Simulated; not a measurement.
# BaTiO3: magnetic states, part 2 of 2

This session on BaTiO3 sets out to make a base run at the listed cell, then find which magnetic order is lowest.

DFT r2SCAN, scalar-relativistic, plane waves, PAW. Earlier steps stand in the parts before.

**5. Start: antiferromagnetic, doubled cell, propagation vector (0, 0, 1/2)**

input.yaml

```yaml
crystal:
  lattice:
    - [3.9841, 0.0, 0.0]
    - [0.0, 2.83705, 2.8458]
    - [0.0, -5.6741, 5.6916]
  atoms:
    - { symbol: Ba, position: [0.0, 0.0, 0.0] }
    - { symbol: Ti, position: [0.5, 0.5079, 0.25395], spin: 1.0 }
    - { symbol: O, position: [0.0, 0.4921, 0.24605] }
    - { symbol: O, position: [0.5, 0.50251, 0.496855] }
    - { symbol: O, position: [0.5, 0.99371, 0.251255] }
    - { symbol: Ba, position: [0.0, 0.0, 0.5] }
    - { symbol: Ti, position: [0.5, 0.5079, 0.75395], spin: -1.0 }
    - { symbol: O, position: [0.0, 0.4921, 0.74605] }
    - { symbol: O, position: [0.5, 0.50251, 0.996855] }
    - { symbol: O, position: [0.5, 0.99371, 0.751255] }
basis:
  ecutwfc: 500
kpoints:
  mp_grid: { grid: [8, 8, 4] }
hamiltonian:
  xc: r2scan
scf:
  occupations: { method: gaussian, width: 0.02 }
output:
  forces: true
  stress: true
  eigenvalues: true
  populations: true
magnetization:
  spin_polarized: true
```

Launch:

```bash
$ dft run input.yaml --threads 1 --pin off --max-ram 2560MiB --backend cpu --events-out ev --progress --plain --runs-dir out
```

What it wrote:

```text
Warning: RAYON_NUM_THREADS=1 ignored (pool sized by the plan → 1); use --threads N
Engine: dft, x86_64-unknown-linux-gnu
Pseudopotentials: kind: paw
Pseudopotential: Ba, paw, valence charge 10, recommended cutoff 500 eV (meta_gga), Ba.paw
Pseudopotential: Ti, paw, valence charge 12, recommended cutoff 500 eV (meta_gga), Ti.paw
Pseudopotential: O, paw, valence charge 6, recommended cutoff 500 eV (meta_gga), O.paw
Functional definition: r2SCAN
  parameter k0 = 0.174
  parameter k1 = 0.065
  parameter a1 = 4.9479
  exchange = r2scan_x(k0 = k0, k1 = k1, a1 = a1)
  correlation = r2scan_c
Crystal: 10 atoms, lattice volume = 128.665 Å³
Basis set: ecut = 500 eV, 3281 PW (Γ), exchange–correlation on 120×120×240 points (64 copies of the dense FFT grid, shifted against one another)
Bands: 51, of which v1, the nominal top of the filled ones, is band 40 counted from 1 (39 counted from 0)
Symmetry: 2 space group operations
Space group: Pm (ITA 6), of the structure as read, at distance tolerance 5.0e-5 Å
Magnetic group: BNS 6.21 (UNI 28), of the structure as read, at distance tolerance 5.0e-5 Å
k-points: 90 of 256 (time reversal used)
Non-local potential: Ba, projectors of the file, l = 0: 3, l = 1: 2, l = 2: 2, l = 3: 2
Non-local potential: Ti, projectors of the file, l = 0: 3, l = 1: 2, l = 2: 3, l = 3: 1
Non-local potential: O, projectors of the file, l = 0: 2, l = 1: 2, l = 2: 1
PAW form: soft (Blöchl's): semilocal exchange-correlation on the pseudo side does not see the compensation charge
PAW frozen core: Ba, regenerated for the run's functional (the file was generated under x = pbe(κ = 0.804, μ = 0.2195149727645171), c = pbe(β = 0.06672455060314922))
PAW frozen core: Ti, regenerated for the run's functional (the file was generated under x = pbe(κ = 0.804, μ = 0.2195149727645171), c = pbe(β = 0.06672455060314922))
PAW frozen core: O, regenerated for the run's functional (the file was generated under x = pbe(κ = 0.804, μ = 0.2195149727645171), c = pbe(β = 0.06672455060314922))
PAW one-centre angular grid: Ba, 302 points (default); XC on 160 Gauss nodes
PAW one-centre angular grid: Ti, 590 points (default); XC on 160 Gauss nodes
PAW one-centre angular grid: O, 302 points (default); XC on 160 Gauss nodes
Initial density: superposition of atomic densities (chi_scale 0.1, normalization cell, long waves kept (reshape's long-wave potential 0.00 eV rms))
Starting moments: Σ|m| = 2 μB on 2 of 10 sites
Starting magnetic order: antiferromagnet; a translation exchanges its spin sublattices: spin-degenerate at every k-point
Initial wavefunctions: pseudopotential atomic-orbital guess
Functional: x = r2scan, c = r2scan; τ floored in thin density (d = 2e-4 eV/Å³)
SCF iter   1: F=—  HF=-20367.492958 eV  |F-HF|=—  |Δ(HF+E_count)|=         —  Δρ=3.50e-2 (↑3.50e-2 ↓3.50e-2)  dr2=4.27e0  dr2_τ=1.37e-1  dr2_m=6.02e-1  M=0.000 μB ∫|m|=0.765 μB  β_m=0.30  ethr=3.10e-3  ⟨swp⟩=6.4  Hψ=19656  notcnv=0  defer=11
Mixer restart at iter 1: flushing history
preconditioner: auto → Resta (q_TF=auto, 2.521 Å⁻¹)  ε∞=5.1  [insulator: Δε(μ)=2.298 eV  Ē_g=12.593 eV  σ=0.020 eV  W_gap=1.00  n_scr=38 (ndim 8)  ℏωp=25.4 eV  f_vac=0.000  D(μ)=0.00/eV (n_scr^D=0)  ε∞_Penn≈5.1]
spin=Collinear: Resta preconditioning applied to the charge; magnetization (m = ρ↑ − ρ↓) channel mixes plain (no charge-response kernel on spin).
SCF iter   2: F=—  HF=-20367.569648 eV  |F-HF|=—  |Δ(HF+E_count)|=   7.67e-2  Δρ=2.51e-2 (↑2.51e-2 ↓2.51e-2)  dr2=2.06e0  dr2_τ=1.75e-2  dr2_m=3.20e-1  M=0.000 μB ∫|m|=0.706 μB  β_m=0.30  ethr=3.10e-3  ⟨swp⟩=3.8  Hψ=8704  notcnv=0  defer=397  κ⁻¹=1.0e0(r=1)
SCF iter   3: F=—  HF=-20367.375049 eV  |F-HF|=—  |Δ(HF+E_count)|=   1.95e-1  Δρ=1.08e-2 (↑1.08e-2 ↓1.08e-2)  dr2=2.76e-1  dr2_τ=7.38e-3  dr2_m=4.93e-2  M=0.000 μB ∫|m|=0.431 μB  β_m=0.30  ethr=2.57e-3  ⟨swp⟩=3.9  Hψ=9349  notcnv=0  defer=397  κ⁻¹=6.2e-2(r=2)
SCF iter   4: F=—  HF=-20367.532571 eV  |F-HF|=—  |Δ(HF+E_count)|=         —  Δρ=7.69e-3 (↑7.69e-3 ↓7.69e-3)  dr2=1.05e-1  dr2_τ=2.65e-3  dr2_m=3.85e-2  M=0.000 μB ∫|m|=0.194 μB  β_m=0.30  ethr=3.45e-4  ⟨swp⟩=2.9  Hψ=6183  notcnv=0  defer=319
Mixer restart at iter 4: flushing history
SCF iter   5: F=—  HF=-20367.557366 eV  |F-HF|=—  |Δ(HF+E_count)|=   2.48e-2  Δρ=5.73e-3 (↑5.73e-3 ↓5.73e-3)  dr2=5.99e-2  dr2_τ=1.20e-3  dr2_m=2.19e-2  M=0.000 μB ∫|m|=0.158 μB  β_m=0.30  ethr=1.31e-4  ⟨swp⟩=2.0  Hψ=5278  notcnv=0  defer=319  κ⁻¹=1.0e0(r=1)
SCF iter   6: F=—  HF=-20367.589446 eV  |F-HF|=—  |Δ(HF+E_count)|=   3.21e-2  Δρ=1.23e-3 (↑1.23e-3 ↓1.23e-3)  dr2=3.46e-3  dr2_τ=7.98e-5  dr2_m=5.86e-4  M=0.000 μB ∫|m|=0.048 μB  β_m=0.30  ethr=7.49e-5  ⟨swp⟩=3.0  Hψ=9468  notcnv=0  defer=319  κ⁻¹=4.2e-3(r=2)
SCF iter   7: F=—  HF=-20367.589665 eV  |F-HF|=—  |Δ(HF+E_count)|=   2.19e-4  Δρ=6.55e-4 (↑6.55e-4 ↓6.55e-4)  dr2=7.87e-4  dr2_τ=2.71e-5  dr2_m=2.35e-4  M=0.000 μB ∫|m|=0.029 μB  β_m=0.30  ethr=4.33e-6  ⟨swp⟩=2.1  Hψ=7084  notcnv=0  defer=313  κ⁻¹=2.9e-3(r=3)
SCF iter   8: F=—  HF=-20367.589885 eV  |F-HF|=—  |Δ(HF+E_count)|=   2.20e-4  Δρ=4.04e-4 (↑4.04e-4 ↓4.04e-4)  dr2=2.40e-4  dr2_τ=9.25e-6  dr2_m=1.09e-4  M=0.000 μB ∫|m|=0.016 μB  β_m=0.30  ethr=9.84e-7  ⟨swp⟩=2.0  Hψ=7308  notcnv=0  defer=313  κ⁻¹=8.6e-4(r=4)
SCF iter   9: F=—  HF=-20367.590145 eV  |F-HF|=—  |Δ(HF+E_count)|=   2.60e-4  Δρ=1.04e-4 (↑1.04e-4 ↓1.04e-4)  dr2=1.76e-5  dr2_τ=8.71e-7  dr2_m=7.58e-6  M=0.000 μB ∫|m|=0.005 μB  β_m=0.30  ethr=3.00e-7  ⟨swp⟩=2.0  Hψ=8687  notcnv=0  defer=313  κ⁻¹=4.8e-5(r=5)
SCF iter  10: F=—  HF=-20367.590160 eV  |F-HF|=—  |Δ(HF+E_count)|=   1.47e-5  Δρ=8.11e-5 (↑8.11e-5 ↓8.11e-5)  dr2=6.65e-6  dr2_τ=4.14e-7  dr2_m=5.39e-6  M=0.000 μB ∫|m|=0.004 μB  β_m=0.30  ethr=2.20e-8  ⟨swp⟩=2.1  Hψ=6024  notcnv=0  defer=313  κ⁻¹=7.8e-6(r=6)
SCF iter  11: F=—  HF=-20367.590169 eV  |F-HF|=—  |Δ(HF+E_count)|=   8.43e-6  Δρ=2.77e-5 (↑2.77e-5 ↓2.77e-5)  dr2=8.31e-7  dr2_τ=3.01e-8  dr2_m=6.63e-7  M=0.000 μB ∫|m|=0.002 μB  β_m=0.30  ethr=8.31e-9  ⟨swp⟩=2.0  Hψ=8190  notcnv=0  defer=313  κ⁻¹=9.6e-7(r=7)
SCF iter  12: F=—  HF=-20367.590168 eV  |F-HF|=—  |Δ(HF+E_count)|=   2.19e-7  Δρ=1.00e-5 (↑1.00e-5 ↓1.00e-5)  dr2=1.25e-7  dr2_τ=1.03e-8  dr2_m=5.83e-8  M=0.000 μB ∫|m|=0.000 μB  β_m=0.30  ethr=1.04e-9  ⟨swp⟩=2.0  Hψ=8190  notcnv=0  defer=313  κ⁻¹=1.2e-7(r=8)
SCF iter  13: F=—  HF=-20367.590169 eV  |F-HF|=—  |Δ(HF+E_count)|=   2.90e-7  Δρ=7.41e-6 (↑7.41e-6 ↓7.41e-6)  dr2=8.63e-8  dr2_τ=5.11e-9  dr2_m=2.79e-8  M=0.000 μB ∫|m|=0.000 μB  β_m=0.30  ethr=1.56e-10  ⟨swp⟩=2.3  Hψ=6709  notcnv=0  defer=313  κ⁻¹=9.6e-8(r=8)
SCF iter  14: F=—  HF=-20367.590169 eV  |F-HF|=—  |Δ(HF+E_count)|=   3.41e-7  Δρ=2.71e-6 (↑2.71e-6 ↓2.71e-6)  dr2=1.44e-8  dr2_τ=4.88e-10  dr2_m=4.32e-9  M=0.000 μB ∫|m|=0.000 μB  β_m=0.30  ethr=1.08e-10  ⟨swp⟩=2.0  Hψ=7267  notcnv=0  defer=313  κ⁻¹=6.9e-7(r=8)
SCF iter  15: F=—  HF=-20367.590169 eV  |F-HF|=—  |Δ(HF+E_count)|=   8.78e-9  Δρ=1.33e-6 (↑1.33e-6 ↓1.33e-6)  dr2=3.30e-9  dr2_τ=8.65e-11  dr2_m=9.14e-10  M=0.000 μB ∫|m|=0.000 μB  β_m=0.30  ethr=1.80e-11  ⟨swp⟩=2.1  Hψ=8195  notcnv=0  defer=313  κ⁻¹=8.7e-7(r=8)
SCF iter  16: F=—  HF=-20367.590169 eV  |F-HF|=—  |Δ(HF+E_count)|=   4.57e-9  Δρ=3.90e-7 (↑3.90e-7 ↓3.90e-7)  dr2=3.44e-10  dr2_τ=1.36e-11  dr2_m=3.94e-11  M=0.000 μB ∫|m|=0.000 μB  β_m=0.30  ethr=4.12e-12  ⟨swp⟩=2.0  Hψ=8182  notcnv=0  defer=313  κ⁻¹=3.8e-7(r=8)
SCF iter  17: F=-20367.590169 eV  HF=-20367.590169 eV  |F-HF|=7.39e-10  |Δ(HF+E_count)|=   2.47e-9  Δρ=3.76e-7 (↑3.76e-7 ↓3.76e-7)  dr2=9.12e-10  dr2_τ=1.20e-11  dr2_m=6.84e-12  M=0.000 μB ∫|m|=0.000 μB  ethr=1.00e-12  ⟨swp⟩=8.9  Hψ=19905  notcnv=0
SCF 1 converged in 17 iterations: F = -20367.590169 eV  dr2 = 9.12e-10
WARN: the starting moments were not kept: the SCF closed with an absolute magnetisation of 4.0e-6 μB, where they sum to 2 μB in size (2 sites). That is at most 0.1 of that sum. Measured as dr2_m measures the in/out step, that magnetisation stands 2.7e-12 eV from none, at or under the dr2_threshold of 1.0e-7 eV: it is no larger than a step whose dr2_m would equal this threshold. The system may hold no moment; this SCF shows only that its start led to no more than that. To try another start: raise the starting moments (crystal.atoms[].spin, magnetization.per_species, magnetization.initial_magnetization, or on a non-collinear deck that types none of these the spinor_matrix: blocks that start its atoms; where the total moment is fixed, keep their sum and leave initial_magnetization as it is; typed ones take the place of any that the run laid by itself, positive ones on a crystal's lanthanoids without a Hubbard term where scf.initial_density.shell_occupations: [] is typed) or, if the notice of its spin-set hold's release reads "site moments contracting" or "site moments show no strong build", lengthen the hold (scf.mixing.spin_hold: { on: { confirm: 4 } }). Each may lead to a state that holds a moment. A second SCF, from the converged charge density, with the starting moments and any scf.initial_density.shell_occupations laid on it anew, would have followed, and was not run: the deck does not ask for one (magnetization.retry_lost_moments is false, the default). To let it run, set magnetization.retry_lost_moments: true and run the deck again, where that key's refused combinations let it; where memory then withholds it, that run's warning says so.
SCF converged after 17 iterations
Magnetization: 0.0000 μB (40.0000 up, 40.0000 down)
Absolute magnetization: 0.0000 μB (∫|ρ↑−ρ↓|, with the PAW one-centre terms)
Spin contamination: 0.0000 ħ² per cell (⟨S²⟩ above its minimum at these occupations)
Per-site moments (μB) at R_I (Å): [(-6.727733585222121e-9, 1.1553449985), (1.8866452247535938e-7, 0.8052931492784361), (-4.3946429633638956e-7, 0.8225574902691973), (-1.373479298934445e-7, 0.8052931492784361), (-5.402450020770798e-7, 0.8052931492784361), (6.7277335852221315e-9, 1.1553449985000002), (-1.8866452247535962e-7, 0.8052931492784362), (4.3946429633638935e-7, 0.8225574902691973), (1.3734792989344448e-7, 0.8052931492784364), (5.402450020770797e-7, 0.8052931492784362)]
Free energy (F): -20367.590169 eV
Harris-Foulkes:  -20367.590169 eV  (|F-HF|=7.39e-10)
Internal energy: -20367.590169 eV  (E = F + TS)
E sigma→0 (E₀):  -20367.590169 eV
Fermi energy:    11.049114 eV
--- Per-component energies (eV) ---
  E_band       = -351.782080
  E_kinetic    = 1946.283511
  E_local      = -4196.978012  (includes V_loc(G=0)·N_el)
  E_nonlocal   = 398.659155
  E_hartree    = 1638.072170
  E_xc         = -950.493154
  E_vxc        = -1208.227893  (∫ρ·V_xc dr)
  E_paw        = -13569.567951  (= ΣΔE_a)
  E_vpaw       = -641.160233  (= ΣTr[D̂ρ^β])
  E_aug_tail   = 0.006195  (compensation charges beyond the density's cutoff)
  E_vtau       = 73.490054  (kinetic-family band-sum trace: ∫τ·v_τ [+ j·A + Jᵃ·Aᵃ] dr)
  E_ewald      = -5633.014356
  E_core_change = -0.557728  (= ΣΔE_core)
  E_smearing   = -0.000000  (= −TS)
  E_closure    = 0.000000  (closes the sum)
  Σ components = -20367.590169   (vs F -20367.590169, Δ=0.00e0)
--- Forces (eV/Å), atoms counted from 1 ---
  atom   1  Ba     0.00000000     0.00000001     0.09233164
  atom   2  Ti     0.00000000    -0.00000005     0.22122231
  atom   3  O      0.00000000     0.00000001     0.12152440
  atom   4  O     -0.00000000     0.04030416    -0.21749781
  atom   5  O     -0.00000000    -0.04030406    -0.21749771
  atom   6  Ba     0.00000000     0.00000001     0.09233164
  atom   7  Ti     0.00000000    -0.00000005     0.22122231
  atom   8  O      0.00000000     0.00000001     0.12152440
  atom   9  O     -0.00000000     0.04030416    -0.21749781
  atom  10  O     -0.00000000    -0.04030406    -0.21749771
  max |Σ_I F_I| component: 1.66e-4 eV/Å
--- Stress (GPa, compression-positive) ---
       -0.598106       0.000000       0.000000
        0.000000      -1.289809       0.000000
        0.000000       0.000000      -2.035136
  P = ⅓ Tr σ = -1.3077 GPa (-13.077 kbar)
--- Band table (eV; the first three rows and the last of 180) ---
  k-point 0 ↑: bands = ["-48.8914", "-48.8905", "-24.0909", "-24.0383", "-24.0362", "-24.0353", "-24.0317", "-24.0297", "-15.3651", "-15.2364", "-8.1025", "-7.8709", "-7.2494", "-7.2337", "-7.2172", "-6.9211", "-0.1548", "-0.1471", "-0.1253", "0.0183", "0.0463", "0.2510", "5.9111", "7.1682", "7.2014", "7.6131", "7.6220", "7.6292", "7.9707", "8.0643", "8.1505", "8.2543", "8.7519", "8.7937", "8.8062", "9.1958", "9.2336", "9.7416", "9.7702", "9.7998", "12.1507", "12.1742", "12.2463", "12.3092", "13.7980", "13.8100", "14.2221", "14.2607", "14.2734", "15.6069", "15.7023"]
  k-point 1 ↑: bands = ["-48.8913", "-48.8907", "-24.0831", "-24.0453", "-24.0369", "-24.0356", "-24.0314", "-24.0300", "-15.3467", "-15.2558", "-8.0535", "-7.8807", "-7.2441", "-7.2216", "-7.2181", "-6.9881", "-0.1277", "-0.1012", "-0.0910", "-0.0076", "0.0200", "0.1927", "6.1516", "7.2549", "7.2863", "7.3601", "7.5765", "7.5909", "8.0620", "8.1982", "8.2173", "8.3281", "8.5777", "8.6415", "8.7140", "9.2634", "9.3016", "9.4063", "9.6419", "9.6907", "12.2070", "12.2920", "12.4502", "12.4842", "13.5834", "13.6001", "14.2595", "14.2614", "14.6700", "15.8846", "15.9931"]
  k-point 2 ↑: bands = ["-48.8910", "-48.8910", "-24.0642", "-24.0642", "-24.0362", "-24.0362", "-24.0307", "-24.0307", "-15.3017", "-15.3017", "-7.9485", "-7.9485", "-7.2323", "-7.2323", "-7.1279", "-7.1279", "-0.0686", "-0.0686", "-0.0417", "-0.0417", "0.0513", "0.0513", "6.7473", "6.7473", "7.4398", "7.4398", "7.4637", "7.4637", "8.2808", "8.2808", "8.3673", "8.3673", "8.4785", "8.4785", "8.7475", "8.7475", "9.4390", "9.4390", "9.4798", "9.4798", "12.2511", "12.2511", "13.0451", "13.0451", "13.0703", "13.0703", "14.2611", "14.2611", "15.4731", "15.4731", "16.5745"]
  k-point 89 ↓: bands = ["-48.8892", "-48.8892", "-24.0865", "-24.0865", "-24.0863", "-24.0863", "-24.0592", "-24.0592", "-15.1169", "-15.1169", "-7.2778", "-7.2778", "-7.0725", "-7.0725", "-7.0719", "-7.0719", "-0.5579", "-0.5579", "-0.5340", "-0.5340", "-0.3532", "-0.3532", "5.5906", "5.5906", "6.0295", "6.0295", "6.8102", "6.8102", "6.9255", "6.9255", "7.4867", "7.4867", "7.5291", "7.5291", "9.4194", "9.4194", "9.4463", "9.4463", "9.9237", "9.9237", "14.1270", "14.1270", "14.1633", "14.1633", "14.3880", "14.3880", "16.5551", "16.5551", "18.0116", "18.0116", "18.1255"]
--- Löwdin populations: 10 sites ---
  site symbol       q [e]    m [muB]
     0     Ba      8.2173    -0.0000
     1     Ti     10.6847     0.0000
     2      O      6.9144    -0.0000
     3      O      6.9212    -0.0000
     4      O      6.9212    -0.0000
     5     Ba      8.2173     0.0000
     6     Ti     10.6847    -0.0000
     7      O      6.9144     0.0000
     8      O      6.9212     0.0000
     9      O      6.9212     0.0000
  spilling = 0.008530 (of n_electrons = 80.000000)
```

Run time: 18 min. Hardware: 1 thread of Intel Xeon at 2.50GHz (Skylake/Cascade Lake), shared host; peak memory 1.6 GiB.

This run gives -2036.7590 eV/atom at zero smearing, pressure -1.31 GPa, largest force 0.221 eV/Å and a gap of 2.20 eV on the mesh. The moments have vanished. The log warns that the starting moments were lost.

**6. The magnetic starts in order of energy**

All runs keep the base geometry. A propagation vector, in units of the reciprocal vectors, doubles the cell. Energies are extrapolated to zero smearing. The moments by site are integrated in spheres around the atoms, sized by the neighbour distance.

```
                                                          start                    ends  energy above the lowest (meV/atom)  site moments (μB)  gap on the mesh (eV)  pressure (GPa)  CPU time
                                                        no spin  non-magnetic (imposed)                                0.00               none                  2.20            -1.3      78 s
                                large parallel starting moments            non-magnetic                                0.00     none over 0.05                  2.20            -1.3     4 min
antiferromagnetic, doubled cell, propagation vector (0, 0, 1/2)            non-magnetic                                0.00     none over 0.05                  2.20            -1.3    18 min
```

**7. What came out**

What follows sums up all 2 parts.

| quantity | value |
| --- | --- |
| base run | pressure -1.3 GPa, largest force 0.22 eV/Å, gap on the mesh 2.20 eV |
| magnetic state | non-magnetic from all starts in the table |

**Reading.** All starts in the table end without moments: as far as tried, the cell is non-magnetic at this level.
